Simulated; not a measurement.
# InHCl₂ (singlet): one geometry, many settings at a displaced geometry (v2)

What do other methods and options give for InHCl₂ (singlet) at this geometry, and how long do they take?

Computed with an electronic-structure code, Gaussian basis. Level: the settings change from run to run.

10 further runs of the same task are left out: 1 for a known fault of the program, 5 that didn't finish, 4 set aside as unsound or not needed.

## (1) The geometry

The geometry is a PBE0/def2-TZVP stationary point (not a proven minimum) with its atoms shifted at random (size 0.100 Å). No spin-orbit coupling is included. Elements past krypton take def2 core potentials.

4 atoms, charge 0, spin multiplicity 1.

Atoms are counted from 1 here; the program's logs count them from 0.

Bond lengths: In1–Cl2 2.314 Å, In1–Cl3 2.304 Å, In1–H4 1.774 Å. Angles: Cl2–In1–Cl3 112.1°, Cl2–In1–H4 124.8°, Cl3–In1–H4 122.6°.

## (2) MP2 on RHF/def2-SVP

The input, in.yaml:

```yaml
crystal:
  periodic: [false, false, false]
  atoms:
    - {symbol: In, position_ang: [0.048087, -0.477528, -0.002966]}
    - {symbol: Cl, position_ang: [-0.116787, 0.821475, -1.911012]}
    - {symbol: Cl, position_ang: [-0.040167, 0.789052, 1.920088]}
    - {symbol: H, position_ang: [0.042942, -2.251282, 0.018662]}
basis:
  gaussian: {orbitals: def2-SVP}
magnetization: {spin_polarized: false}
correlation: {method: mp2, electrons: all}
output: {forces: true}
```

Command:

```
$ dft run in.yaml --threads 1 --pin off --events-out ev --progress --plain --max-ram 2393MiB
```

Log:

```text
Functional definition: HF
  name "HF"
  cite "Fock, Z. Phys. 61, 126 (1930) doi:10.1007/BF01340294"
  parent pbe
  exchange = exact_x
  correlation = 0
706 factors; integrals over basis functions are off by at most 3.8e-4 eV
mean field evaluation 1: about -30165.1741 eV, gradient 1.8e1 eV
mean field evaluation 2: about -30165.1900 eV, gradient 1.8e1 eV
mean field evaluation 4: about -30166.4778 eV, gradient 1.2e0 eV
mean field evaluation 8: about -30166.4878 eV, gradient 6.9e-4 eV
mean field -30166.48784425 eV, -1108.5979806962 hartree, gradient 4.9e-6 eV, S^2 0.000000; 0 other end points of the search recorded, 0 dependent functions left out
reference -30166.48784425 eV, -1108.5979806962 hartree; 28, 28 occupied and 39, 39 virtual orbitals, 706 factors
second order -10.29078046 eV of doubles, -0.00000000 eV of singles
the calculation of the forces begins
Total energy: -30176.77862471 eV, -1108.9761599028 hartree
Atom 0 at     0.048087    -0.477528    -0.002966 Å, force    -0.170441    -1.296166    -0.101505 eV/Å
Atom 1 at    -0.116787     0.821475    -1.911012 Å, force     0.037515     0.162115    -0.337574 eV/Å
Atom 2 at    -0.040167     0.789052     1.920088 Å, force     0.043076     0.282956     0.483682 eV/Å
Atom 3 at     0.042942    -2.251282     0.018662 Å, force     0.089850     0.851095    -0.044602 eV/Å
Dipole moment:     0.090625    -0.455073    -0.009391 e Å
```

Run time: 1.1 s. Hardware: 1 thread of Intel Xeon 6975P-C, shared host.

## (3) CCSD(T) on RHF/def2-SVP

in.yaml: that of step 2 with these lines changed.

```diff
@@ -10,3 +10,4 @@
 magnetization: {spin_polarized: false}
-correlation: {method: mp2, electrons: all}
+correlation: {method: ccsd_t, electrons: valence}
+scf: {omitted_lower_state_checks: [cluster_reference]}
 output: {forces: true}
```

Same command.

Log:

```text
Functional definition: HF
  name "HF"
  cite "Fock, Z. Phys. 61, 126 (1930) doi:10.1007/BF01340294"
  parent pbe
  exchange = exact_x
  correlation = 0
these checks for a lower state are left out or cut short: cluster_reference
706 factors; integrals over basis functions are off by at most 3.8e-4 eV
mean field evaluation 1: about -30165.1741 eV, gradient 1.8e1 eV
mean field evaluation 2: about -30165.1900 eV, gradient 1.8e1 eV
mean field evaluation 4: about -30166.4778 eV, gradient 1.2e0 eV
mean field evaluation 8: about -30166.4878 eV, gradient 6.9e-4 eV
mean field -30166.48784425 eV, -1108.5979806962 hartree, gradient 4.9e-6 eV, S^2 0.000000; 0 other end points of the search recorded, 0 dependent functions left out
14 core orbitals not correlated: weight in the atoms' cores, before any rotation towards them, 1.000 or more for the frozen orbitals, at most 0.000 for the correlated occupied ones
reference -30166.48784425 eV, -1108.5979806962 hartree; 14, 14 occupied and 39, 39 virtual orbitals, 706 factors
second order -9.36162695 eV of doubles, -0.00000000 eV of singles
cycle   1  -9.99542048 eV  change   -6.3e-1 eV  update   7.0e-2
cycle   2  -10.23272018 eV  change   -2.4e-1 eV  update   2.3e-2
cycle   3  -10.27469912 eV  change   -4.2e-2 eV  update   1.1e-2
cycle   4  -10.27208645 eV  change    2.6e-3 eV  update   2.9e-3
cycle   5  -10.27073556 eV  change    1.4e-3 eV  update   9.3e-4
cycle   6  -10.27061555 eV  change    1.2e-4 eV  update   3.1e-4
cycle   7  -10.27063787 eV  change   -2.2e-5 eV  update   9.0e-5
cycle   8  -10.27066463 eV  change   -2.7e-5 eV  update   3.0e-5
cycle   9  -10.27066541 eV  change   -7.8e-7 eV  update   9.5e-6
cycle  10  -10.27066256 eV  change    2.9e-6 eV  update   3.2e-6
perturbative correction -0.23350686 eV, -0.0085812190 hartree
the calculation of the forces begins
Total energy: -30176.99201367 eV, -1108.9840018024 hartree
Atom 0 at     0.048087    -0.477528    -0.002966 Å, force    -0.148056    -1.295399    -0.104532 eV/Å
Atom 1 at    -0.116787     0.821475    -1.911012 Å, force     0.025878     0.235032    -0.450353 eV/Å
Atom 2 at    -0.040167     0.789052     1.920088 Å, force     0.036061     0.352063     0.596362 eV/Å
Atom 3 at     0.042942    -2.251282     0.018662 Å, force     0.086118     0.708304    -0.041478 eV/Å
Dipole moment:     0.086698    -0.439800    -0.008974 e Å
Checks for a lower state left out: cluster_reference
```

It took 4.7 s on 1 thread of Intel Xeon 6975P-C, shared host.

From the report: correlation -10.5042 eV; T1 0.010; largest double amplitude 0.03.

## (4) CCSD on UHF/def2-SVP

in.yaml: that of step 3 with these lines changed.

```diff
@@ -9,5 +9,5 @@
   gaussian: {orbitals: def2-SVP}
-magnetization: {spin_polarized: false}
-correlation: {method: ccsd_t, electrons: valence}
-scf: {omitted_lower_state_checks: [cluster_reference]}
+magnetization: {spin_polarized: true, initial_magnetization: 0}
+correlation: {method: ccsd, electrons: outside_noble_gas}
+scf: {lower_state_search: off}
 output: {forces: true}
```

Same command.

Log:

```text
Functional definition: HF
  name "HF"
  cite "Fock, Z. Phys. 61, 126 (1930) doi:10.1007/BF01340294"
  parent pbe
  exchange = exact_x
  correlation = 0
these checks for a lower state are left out or cut short: starts, cluster_reference, orbital_swaps, neighbouring_geometries, increment
706 factors; integrals over basis functions are off by at most 3.8e-4 eV
mean field evaluation 1: about -30165.1741 eV, gradient 1.3e1 eV
mean field evaluation 2: about -30165.1900 eV, gradient 1.3e1 eV
mean field evaluation 4: about -30166.4779 eV, gradient 8.3e-1 eV
mean field evaluation 8: about -30166.4878 eV, gradient 5.4e-4 eV
mean field -30166.48784425 eV, -1108.5979806962 hartree, gradient 4.1e-6 eV, S^2 0.000000; 0 other end points of the search recorded, 0 dependent functions left out
19 core orbitals not correlated: weight in the atoms' cores, before any rotation towards them, 0.718 or more for the frozen orbitals, at most 0.278 for the correlated occupied ones
reference -30166.48784425 eV, -1108.5979806962 hartree; 9, 9 occupied and 39, 39 virtual orbitals, 706 factors
second order -8.62259519 eV of doubles, -0.00000000 eV of singles
cycle   1  -9.26386643 eV  change   -6.4e-1 eV  update   6.4e-2
cycle   2  -9.46506963 eV  change   -2.0e-1 eV  update   2.1e-2
cycle   3  -9.50332790 eV  change   -3.8e-2 eV  update   9.6e-3
cycle   4  -9.50083717 eV  change    2.5e-3 eV  update   2.5e-3
cycle   5  -9.49977813 eV  change    1.1e-3 eV  update   8.0e-4
cycle   6  -9.49968441 eV  change    9.4e-5 eV  update   2.7e-4
cycle   7  -9.49969378 eV  change   -9.4e-6 eV  update   8.0e-5
cycle   8  -9.49971299 eV  change   -1.9e-5 eV  update   2.2e-5
cycle   9  -9.49971543 eV  change   -2.4e-6 eV  update   7.6e-6
cycle  10  -9.49971352 eV  change    1.9e-6 eV  update   2.5e-6
cycle  11  -9.49971377 eV  change   -2.4e-7 eV  update   7.8e-7
the calculation of the forces begins
Total energy: -30175.98755801 eV, -1108.9470887380 hartree
Atom 0 at     0.048087    -0.477528    -0.002966 Å, force    -0.143440    -1.197863    -0.108346 eV/Å
Atom 1 at    -0.116787     0.821475    -1.911012 Å, force     0.022196     0.266979    -0.510312 eV/Å
Atom 2 at    -0.040167     0.789052     1.920088 Å, force     0.034681     0.384752     0.658660 eV/Å
Atom 3 at     0.042942    -2.251282     0.018662 Å, force     0.086563     0.546132    -0.040002 eV/Å
Dipole moment:     0.092469    -0.463384    -0.009532 e Å
Checks for a lower state left out: starts, cluster_reference, orbital_swaps, neighbouring_geometries, increment
```

It took 4.4 s on 1 thread of Intel Xeon 6975P-C, shared host.

From the report: ⟨S²⟩ of the determinant 0.000 (pure singlet: 0.00); correlation -9.4997 eV; T1 0.011; largest double amplitude 0.03.

## (5) BCCD(T) on RHF/def2-SVP

in.yaml: that of step 4 with these lines changed.

```diff
@@ -9,5 +9,6 @@
   gaussian: {orbitals: def2-SVP}
-magnetization: {spin_polarized: true, initial_magnetization: 0}
-correlation: {method: ccsd, electrons: outside_noble_gas}
-scf: {lower_state_search: off}
+magnetization: {spin_polarized: false}
+hamiltonian: {pseudopotentials: {relativity: scalar}}
+correlation: {method: bccd_t, electrons: outside_noble_gas}
+scf: {lower_state_search: full}
 output: {forces: true}
```

Same command.

Log:

```text
Functional definition: HF
  name "HF"
  cite "Fock, Z. Phys. 61, 126 (1930) doi:10.1007/BF01340294"
  parent pbe
  exchange = exact_x
  correlation = 0
706 factors; integrals over basis functions are off by at most 3.8e-4 eV
mean field evaluation 1: about -30233.1140 eV, gradient 1.8e1 eV
mean field evaluation 2: about -30233.1323 eV, gradient 1.8e1 eV
mean field evaluation 4: about -30234.4243 eV, gradient 1.2e0 eV
mean field evaluation 8: about -30234.4341 eV, gradient 8.5e-4 eV
mean field -30234.43406413 eV, -1111.0949582214 hartree, gradient 7.0e-6 eV, S^2 0.000000; 0 other end points of the search recorded, 0 dependent functions left out
19 core orbitals not correlated: weight in the atoms' cores, before any rotation towards them, 0.696 or more for the frozen orbitals, at most 0.300 for the correlated occupied ones
reference -30234.43406413 eV, -1111.0949582214 hartree; 9, 9 occupied and 39, 39 virtual orbitals, 706 factors
second order -8.62968780 eV of doubles, -0.00000000 eV of singles
cycle   1  -9.27952986 eV  change   -6.5e-1 eV  update   6.4e-2
cycle   2  -9.46968700 eV  change   -1.9e-1 eV  update   2.0e-2
cycle   3  -9.50210338 eV  change   -3.2e-2 eV  update   9.8e-3
cycle   4  -9.49825654 eV  change    3.8e-3 eV  update   2.5e-3
cycle   5  -9.49662230 eV  change    1.6e-3 eV  update   8.7e-4
cycle   6  -9.49642915 eV  change    1.9e-4 eV  update   2.6e-4
cycle   7  -9.49644943 eV  change   -2.0e-5 eV  update   7.7e-5
cycle   8  -9.49647657 eV  change   -2.7e-5 eV  update   2.3e-5
cycle   9  -9.49647141 eV  change    5.2e-6 eV  update   7.8e-6
perturbative correction -0.19929812 eV, -0.0073240707 hartree
the calculation of the forces begins
mean field evaluation 16: about -30234.4106 eV, gradient 1.5e-1 eV
Total energy: -30244.12983365 eV, -1111.4512711793 hartree
Relativity: scalar
Atom 0 at     0.048087    -0.477528    -0.002966 Å, force    -0.138246    -1.184327    -0.108406 eV/Å
Atom 1 at    -0.116787     0.821475    -1.911012 Å, force     0.019894     0.278018    -0.528127 eV/Å
Atom 2 at    -0.040167     0.789052     1.920088 Å, force     0.033151     0.394648     0.675786 eV/Å
Atom 3 at     0.042942    -2.251282     0.018662 Å, force     0.085202     0.511661    -0.039254 eV/Å
Dipole moment:     0.089319    -0.442602    -0.009390 e Å
```

Run time: 2.9 s. Hardware: 1 thread of Intel Xeon 6975P-C, shared host.

From the report: correlation -9.6958 eV; largest double amplitude 0.04.

(Part 1 of 2 ends here.)
